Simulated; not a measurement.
# GeH2Br (doublet): correlated methods under varied settings, part 2 of 2

Gaussian basis; the settings change from run to run. Earlier steps stand in the parts before.

**8. CCSD on ROHF/def2-mTZVP**

Contents of in.yaml:

```yaml
crystal:
  periodic: [false, false, false]
  atoms:
    - {symbol: Ge, position_ang: [-0.000002, 0.461112, 0.627548]}
    - {symbol: Br, position_ang: [-0.000001, 0.417603, -2.162594]}
    - {symbol: H, position_ang: [0.000013, -0.172647, 2.068221]}
    - {symbol: H, position_ang: [-0.000010, -0.706068, -0.533175]}
basis:
  gaussian: {orbitals: def2-mTZVP}
magnetization: {spin_polarized: false, initial_magnetization: 1}
correlation: {method: ccsd, electrons: outside_noble_gas, diis_vectors: 2}
scf: {lower_state_search: full}
```

Started as:

```console
$ dft run in.yaml --threads 1 --pin off --events-out ev --progress --plain --max-ram 2393MiB
```

Standard output:

```text
Functional definition: HF
  name "HF"
  cite "Fock, Z. Phys. 61, 126 (1930) doi:10.1007/BF01340294"
  parent pbe
  exchange = exact_x
  correlation = 0
731 factors; integrals over basis functions are off by at most 5.7e-4 eV
mean field evaluation 1: about -126498.7645 eV, gradient 1.7e1 eV
mean field evaluation 2: about -126498.7801 eV, gradient 1.7e1 eV
mean field evaluation 4: about -126500.1976 eV, gradient 2.2e0 eV
mean field evaluation 8: about -126500.2478 eV, gradient 6.8e-1 eV
mean field evaluation 16: about -126500.8013 eV, gradient 3.4e-2 eV
mean field evaluation 32: about -126500.2175 eV, gradient 9.7e-2 eV
mean field evaluation 64: about -126500.2288 eV, gradient 4.3e-2 eV
mean field evaluation 96: about -126500.1839 eV, gradient 1.9e0 eV
mean field evaluation 128: about -126500.4566 eV, gradient 2.0e0 eV
mean field evaluation 160: about -126500.2560 eV, gradient 1.7e0 eV
mean field evaluation 192: about -126500.2291 eV, gradient 7.0e-3 eV
mean field evaluation 224: about -126499.1761 eV, gradient 5.5e0 eV
mean field evaluation 256: about -126498.2913 eV, gradient 9.4e-1 eV
mean field evaluation 288: about -126499.3205 eV, gradient 7.2e-3 eV
mean field evaluation 320: about -126500.7920 eV, gradient 4.9e-1 eV
mean field evaluation 352: about -126498.1185 eV, gradient 6.7e0 eV
mean field evaluation 384: about -126497.3850 eV, gradient 1.8e0 eV
mean field evaluation 416: about -126496.2823 eV, gradient 8.4e-2 eV
mean field evaluation 448: about -126490.2795 eV, gradient 5.1e0 eV
mean field evaluation 480: about -126500.6647 eV, gradient 2.7e0 eV
mean field evaluation 512: about -126498.4657 eV, gradient 1.3e0 eV
mean field evaluation 544: about -126497.9985 eV, gradient 3.8e0 eV
mean field evaluation 576: about -126494.4271 eV, gradient 3.9e-2 eV
mean field -126500.80143199 eV, -4648.8187073028 hartree, gradient 2.5e-6 eV, S^2 0.750000; 19 other end points of the search recorded, 0 dependent functions left out
mean field evaluation 608: about -126500.3001 eV, gradient 1.8e0 eV
mean field evaluation 640: about -126500.3571 eV, gradient 4.1e-1 eV
mean field evaluation 672: about -126500.2953 eV, gradient 6.0e-1 eV
mean field evaluation 704: about -126500.3572 eV, gradient 4.1e-1 eV
mean field evaluation 736: about -126501.0118 eV, gradient 6.3e-1 eV
mean field evaluation 768: about -126500.3848 eV, gradient 1.2e0 eV
mean field evaluation 800: about -126500.4078 eV, gradient 1.1e0 eV
mean field evaluation 832: about -126501.0861 eV, gradient 4.6e-2 eV
mean field evaluation 864: about -126499.4231 eV, gradient 4.5e-3 eV
mean field evaluation 896: about -126499.4685 eV, gradient 5.7e-1 eV
mean field evaluation 928: about -126499.4231 eV, gradient 2.2e-4 eV
mean field evaluation 960: about -126500.8632 eV, gradient 1.3e0 eV
mean field evaluation 992: about -126497.8621 eV, gradient 9.6e0 eV
mean field evaluation 1024: about -126499.4231 eV, gradient 2.3e-5 eV
mean field evaluation 1056: about -126499.4231 eV, gradient 1.4e-4 eV
determinant -126500.80143199 eV, -4648.8187073028 hartree, with singles and doubles -126507.23844235 eV, -4649.0552630703 hartree
determinant -126500.22908405 eV, -4648.7976739039 hartree, with singles and doubles -126506.83320614 eV, -4649.0403709141 hartree
determinant -126500.21714390 eV, -4648.7972351115 hartree, with singles and doubles -126506.90099572 eV, -4649.0428621355 hartree
determinant -126499.32052068 eV, -4648.7642848159 hartree, with singles and doubles -126505.60024809 eV, -4648.9950605416 hartree
determinant -126498.49718033 eV, -4648.7340276160 hartree, with singles and doubles -126505.73505372 eV, -4649.0000145573 hartree
determinant -126497.39924129 eV, -4648.6936791005 hartree, with singles and doubles -126504.53628086 eV, -4648.9559604670 hartree
determinant -126500.80143199 eV, -4648.8187073028 hartree, with singles and doubles -126507.23557088 eV, -4649.0551575457 hartree
determinant -126500.22908405 eV, -4648.7976739039 hartree, with singles and doubles -126506.81929741 eV, -4649.0398597779 hartree
determinant -126500.21714390 eV, -4648.7972351115 hartree, with singles and doubles -126506.82694319 eV, -4649.0401407550 hartree
determinant -126500.77944410 eV, -4648.8178992627 hartree, with singles and doubles -126507.24357028 eV, -4649.0554515182 hartree
determinant -126500.77944410 eV, -4648.8178992627 hartree, with singles and doubles -126507.23508309 eV, -4649.0551396199 hartree
unrestricted determinant -126501.08631462 eV, -4648.8291765462 hartree, S^2 1.2764
28 core orbitals not correlated: weight in the atoms' cores, before any rotation towards them, 0.999 or more for the frozen orbitals, at most 0.000 for the correlated occupied ones
reference -126500.80143199 eV, -4648.8187073028 hartree; 7, 6 occupied and 43, 44 virtual orbitals, 731 factors
second order -5.38226291 eV of doubles, -0.07544628 eV of singles
cycle   1  -6.43413898 eV  change   -8.9e-8 eV  update   3.9e-6
Total energy: -126507.23557097 eV, -4649.0551575490 hartree
```

It took 69 s on 1 thread of Arm Neoverse V2, shared host.

From the report: correlation -6.4341 eV; T1 0.024; largest double amplitude 0.10.

**9. BCCD(T) on UHF/cc-pVDZ**

Contents of in.yaml:

```yaml
crystal:
  periodic: [false, false, false]
  atoms:
    - {symbol: Ge, position_ang: [-0.000002, 0.461112, 0.627548]}
    - {symbol: Br, position_ang: [-0.000001, 0.417603, -2.162594]}
    - {symbol: H, position_ang: [0.000013, -0.172647, 2.068221]}
    - {symbol: H, position_ang: [-0.000010, -0.706068, -0.533175]}
basis:
  gaussian: {orbitals: cc-pVDZ}
magnetization: {spin_polarized: true, initial_magnetization: 1}
correlation: {method: bccd_t, electrons: outside_noble_gas}
output: {forces: true}
```

The command is unchanged.

Standard output:

```text
Functional definition: HF
  name "HF"
  cite "Fock, Z. Phys. 61, 126 (1930) doi:10.1007/BF01340294"
  parent pbe
  exchange = exact_x
  correlation = 0
731 factors; integrals over basis functions are off by at most 1.1e-3 eV
mean field evaluation 1: about -126497.4850 eV, gradient 1.2e1 eV
mean field evaluation 2: about -126497.4871 eV, gradient 1.2e1 eV
mean field evaluation 4: about -126498.8857 eV, gradient 1.4e0 eV
mean field evaluation 8: about -126498.9578 eV, gradient 3.4e-1 eV
mean field evaluation 16: about -126499.5144 eV, gradient 3.0e-2 eV
mean field evaluation 32: about -126498.9034 eV, gradient 4.7e-1 eV
mean field evaluation 64: about -126498.9328 eV, gradient 3.1e-1 eV
mean field evaluation 96: about -126499.5088 eV, gradient 4.9e-1 eV
mean field evaluation 128: about -126498.9618 eV, gradient 1.8e0 eV
mean field evaluation 160: about -126499.6937 eV, gradient 5.3e-2 eV
mean field evaluation 192: about -126498.9283 eV, gradient 7.5e-2 eV
mean field evaluation 224: about -126494.7978 eV, gradient 6.6e0 eV
mean field evaluation 256: about -126499.2470 eV, gradient 7.4e-2 eV
mean field evaluation 288: about -126498.1564 eV, gradient 7.2e-2 eV
mean field evaluation 320: about -126498.1269 eV, gradient 1.7e0 eV
mean field evaluation 352: about -126498.6855 eV, gradient 2.3e0 eV
mean field evaluation 384: about -126499.6938 eV, gradient 1.2e-2 eV
mean field evaluation 416: about -126496.5472 eV, gradient 2.3e0 eV
mean field evaluation 448: about -126496.8903 eV, gradient 7.5e0 eV
mean field evaluation 480: about -126498.8382 eV, gradient 1.3e0 eV
mean field evaluation 512: about -126497.9939 eV, gradient 1.8e-4 eV
mean field evaluation 544: about -126498.1567 eV, gradient 2.1e-2 eV
mean field evaluation 576: about -126496.3110 eV, gradient 9.0e-1 eV
mean field evaluation 608: about -126499.5138 eV, gradient 6.7e-2 eV
mean field evaluation 640: about -126497.9935 eV, gradient 4.4e-3 eV
mean field evaluation 672: about -126498.6161 eV, gradient 9.4e-3 eV
mean field evaluation 704: about -126498.2828 eV, gradient 5.2e-1 eV
mean field evaluation 736: about -126497.9901 eV, gradient 1.9e-2 eV
mean field -126499.69378372 eV, -4648.7780019795 hartree, gradient 1.5e-6 eV, S^2 1.294468; 24 other end points of the search recorded, 0 dependent functions left out
determinant -126499.69378372 eV, -4648.7780019795 hartree, with singles and doubles -126505.74010166 eV, -4649.0002000656 hartree
determinant -126499.24771641 eV, -4648.7616093084 hartree, with singles and doubles -126505.06898513 eV, -4648.9755369880 hartree
determinant -126498.92640023 eV, -4648.7498011566 hartree, with singles and doubles -126505.35276367 eV, -4648.9859656570 hartree
determinant -126498.74990510 eV, -4648.7433150802 hartree, with singles and doubles -126505.16697120 eV, -4648.9791379096 hartree
determinant -126498.74843149 eV, -4648.7432609258 hartree, with singles and doubles -126504.80554643 eV, -4648.9658557944 hartree
determinant -126498.61613741 eV, -4648.7383992083 hartree, with singles and doubles -126504.74444328 eV, -4648.9636102952 hartree
determinant -126498.15668525 eV, -4648.7215146526 hartree, with singles and doubles -126504.06108129 eV, -4648.9384972052 hartree
determinant -126497.99387304 eV, -4648.7155314142 hartree, with singles and doubles -126503.98773240 eV, -4648.9358016831 hartree
determinant -126497.99349277 eV, -4648.7155174399 hartree, with singles and doubles -126504.19346583 eV, -4648.9433622473 hartree
determinant -126496.21432635 eV, -4648.6501342796 hartree, with singles and doubles -126502.86263260 eV, -4648.8944550282 hartree
determinant -126499.69378372 eV, -4648.7780019795 hartree, with singles and doubles -126505.81164626 eV, -4649.0028292810 hartree
determinant -126498.92640023 eV, -4648.7498011566 hartree, with singles and doubles -126505.35051929 eV, -4648.9858831774 hartree
28 core orbitals not correlated: weight in the atoms' cores, before any rotation towards them, 1.000 or more for the frozen orbitals, at most 0.000 for the correlated occupied ones
reference -126499.69378372 eV, -4648.7780019795 hartree; 7, 6 occupied and 29, 30 virtual orbitals, 731 factors
second order -5.00783618 eV of doubles, -0.00000000 eV of singles
cycle   1  -6.19124491 eV  change   -7.3e-2 eV  update   4.1e-2
cycle   2  -6.14064805 eV  change    5.1e-2 eV  update   1.7e-2
cycle   3  -6.12204220 eV  change    1.9e-2 eV  update   9.7e-3
cycle   4  -6.11833324 eV  change    3.7e-3 eV  update   6.6e-3
cycle   5  -6.11942212 eV  change   -1.1e-3 eV  update   4.9e-3
cycle   6  -6.12057001 eV  change   -1.1e-3 eV  update   4.1e-3
cycle   7  -6.12375864 eV  change   -3.2e-3 eV  update   3.6e-3
cycle   8  -6.12815449 eV  change   -4.4e-3 eV  update   2.6e-3
cycle   9  -6.12574789 eV  change    2.4e-3 eV  update   1.5e-3
cycle  10  -6.12399306 eV  change    1.8e-3 eV  update   7.5e-4
cycle  11  -6.12462980 eV  change   -6.4e-4 eV  update   4.8e-4
cycle  12  -6.12472190 eV  change   -9.2e-5 eV  update   3.3e-4
cycle  13  -6.12459449 eV  change    1.3e-4 eV  update   1.9e-4
cycle  14  -6.12453260 eV  change    6.2e-5 eV  update   9.9e-5
cycle  15  -6.12449613 eV  change    3.6e-5 eV  update   5.3e-5
cycle  16  -6.12454065 eV  change   -4.5e-5 eV  update   2.9e-5
cycle  17  -6.12453997 eV  change    6.8e-7 eV  update   1.6e-5
cycle  18  -6.12453957 eV  change    4.0e-7 eV  update   1.0e-5
cycle  19  -6.12453399 eV  change    5.6e-6 eV  update   7.4e-6
cycle  20  -6.12453212 eV  change    1.9e-6 eV  update   5.7e-6
cycle  21  -6.12453229 eV  change   -1.7e-7 eV  update   4.9e-6
cycle  22  -6.12453308 eV  change   -7.9e-7 eV  update   4.2e-6
cycle  23  -6.12453435 eV  change   -1.3e-6 eV  update   3.4e-6
cycle  24  -6.12453478 eV  change   -4.3e-7 eV  update   2.4e-6
cycle  25  -6.12453539 eV  change   -6.0e-7 eV  update   1.6e-6
cycle  26  -6.12453537 eV  change    1.2e-8 eV  update   1.1e-6
cycle  27  -6.12453589 eV  change   -5.2e-7 eV  update   7.4e-7
cycle  28  -6.12453613 eV  change   -2.4e-7 eV  update   5.5e-7
cycle  29  -6.12453592 eV  change    2.2e-7 eV  update   4.0e-7
perturbative correction -0.15002222 eV, -0.0055132148 hartree
the calculation of the forces begins
Total energy: -126505.96834185 eV, -4649.0085877380 hartree
Atom 0 at    -0.000002     0.461112     0.627548 Å, force    -0.000895     2.136244     0.717084 eV/Å
Atom 1 at    -0.000001     0.417603    -2.162594 Å, force     0.000560    -0.235852    -1.301333 eV/Å
Atom 2 at     0.000013    -0.172647     2.068221 Å, force     0.000750    -1.281865     0.289751 eV/Å
Atom 3 at    -0.000010    -0.706068    -0.533175 Å, force    -0.000416    -0.618528     0.294498 eV/Å
Dipole moment:     0.000020    -0.093251     0.244537 e Å
```

Run time: 66 s. Hardware: 1 thread of Arm Neoverse V2, shared host.

From the report: ⟨S²⟩ of the determinant 1.294 (pure doublet: 0.75); correlation -6.2746 eV; largest double amplitude 0.10. The determinant is far from a pure spin state, so its energy mixes those of several spin states (harmless only where they are near-degenerate, as at dissociation).

**10. MP2 on ROHF/cc-pVDZ**

Changes to in.yaml since step 9:

```diff
@@ -9,4 +9,5 @@
   gaussian: {orbitals: cc-pVDZ}
-magnetization: {spin_polarized: true, initial_magnetization: 1}
-correlation: {method: bccd_t, electrons: outside_noble_gas}
+magnetization: {spin_polarized: false, initial_magnetization: 1}
+correlation: {method: mp2, electrons: valence}
+scf: {lower_state_search: off}
 output: {forces: true}
```

Same command.

Standard output:

```text
Functional definition: HF
  name "HF"
  cite "Fock, Z. Phys. 61, 126 (1930) doi:10.1007/BF01340294"
  parent pbe
  exchange = exact_x
  correlation = 0
these checks for a lower state are left out or cut short: starts, cluster_reference, orbital_swaps, neighbouring_geometries, increment
731 factors; integrals over basis functions are off by at most 1.1e-3 eV
mean field evaluation 1: about -126497.4238 eV, gradient 1.6e1 eV
mean field evaluation 2: about -126497.4258 eV, gradient 1.6e1 eV
mean field evaluation 4: about -126498.7886 eV, gradient 1.7e0 eV
mean field evaluation 8: about -126498.8093 eV, gradient 5.9e-1 eV
mean field evaluation 16: about -126499.3892 eV, gradient 1.4e-3 eV
mean field -126499.38915458 eV, -4648.7668070652 hartree, gradient 3.5e-6 eV, S^2 0.750000; 0 other end points of the search recorded, 0 dependent functions left out
18 core orbitals not correlated: weight in the atoms' cores, before any rotation towards them, 1.000 or more for the frozen orbitals, at most 0.000 for the correlated occupied ones
reference -126499.38915458 eV, -4648.7668070652 hartree; 17, 16 occupied and 29, 30 virtual orbitals, 731 factors
second order -6.18494755 eV of doubles, -0.07878448 eV of singles
the calculation of the forces begins
Total energy: -126505.65288661 eV, -4648.9969949715 hartree
Atom 0 at    -0.000002     0.461112     0.627548 Å, force    -0.000028     2.107874     0.790248 eV/Å
Atom 1 at    -0.000001     0.417603    -2.162594 Å, force     0.000008    -0.361033    -1.056883 eV/Å
Atom 2 at     0.000013    -0.172647     2.068221 Å, force     0.000017    -1.257103     0.056127 eV/Å
Atom 3 at    -0.000010    -0.706068    -0.533175 Å, force     0.000004    -0.489738     0.210507 eV/Å
Dipole moment:     0.000001    -0.116191     0.283507 e Å
Checks for a lower state left out: starts, cluster_reference, orbital_swaps, neighbouring_geometries, increment
```

It took 4.1 s on 1 thread of Arm Neoverse V2, shared host.

**11. The runs in one table**

Where basis and cores are those of an earlier UCCSDT(Q)/cc-pVDZ run (-126506.0102 eV), and the state is the same kind, the miss against it is given.

| level | correlated | functions | energy (eV) | from UCCSDT(Q) (meV) | time |
| --- | --- | --- | --- | --- | --- |
| MP2 on UHF/def2-mTZVP | outside noble gas | 78 | -126506.1506 |  | 23 s |
| MP2 on UHF/cc-pVDZ | valence | 64 | -126505.5356 |  | 18 s |
| CCSD on UHF/cc-pVDZ | valence | 64 | -126506.6008 |  | 23 s |
| CASSCF(13,8)/cc-pVDZ (excited root 1 of an average) |  | 64 | -126499.0065 |  | 17 s |
| CCSD(T) on ROHF/cc-pVDZ | outside noble gas | 64 | -126505.9702 | 40.0 | 53 s |
| CASSCF(1,10)/cc-pVDZ (lowest root of an average) |  | 64 | -126498.8448 |  | 21 s |
| CCSD on ROHF/def2-mTZVP | outside noble gas | 78 | -126507.2356 |  | 69 s |
| BCCD(T) on UHF/cc-pVDZ | outside noble gas | 64 | -126505.9683 | 41.8 | 66 s |
| MP2 on ROHF/cc-pVDZ | valence | 64 | -126505.6529 |  | 4.1 s |

**12. Outcome**

This closing draws on all 2 parts.

| quantity | value |
| --- | --- |
| runs | 9 |
| quickest | MP2 on ROHF/cc-pVDZ, 4.1 s |
| slowest | CCSD on ROHF/def2-mTZVP, 69 s |

Total energies in different bases, with other cores or another treatment of relativity can't be set against each other. CCSD on ROHF/def2-mTZVP took 17 times as long as MP2 on ROHF/cc-pVDZ; the jobs differ in more than the method. Among the correlated runs with a miss given, it spans +40 to +42 meV.
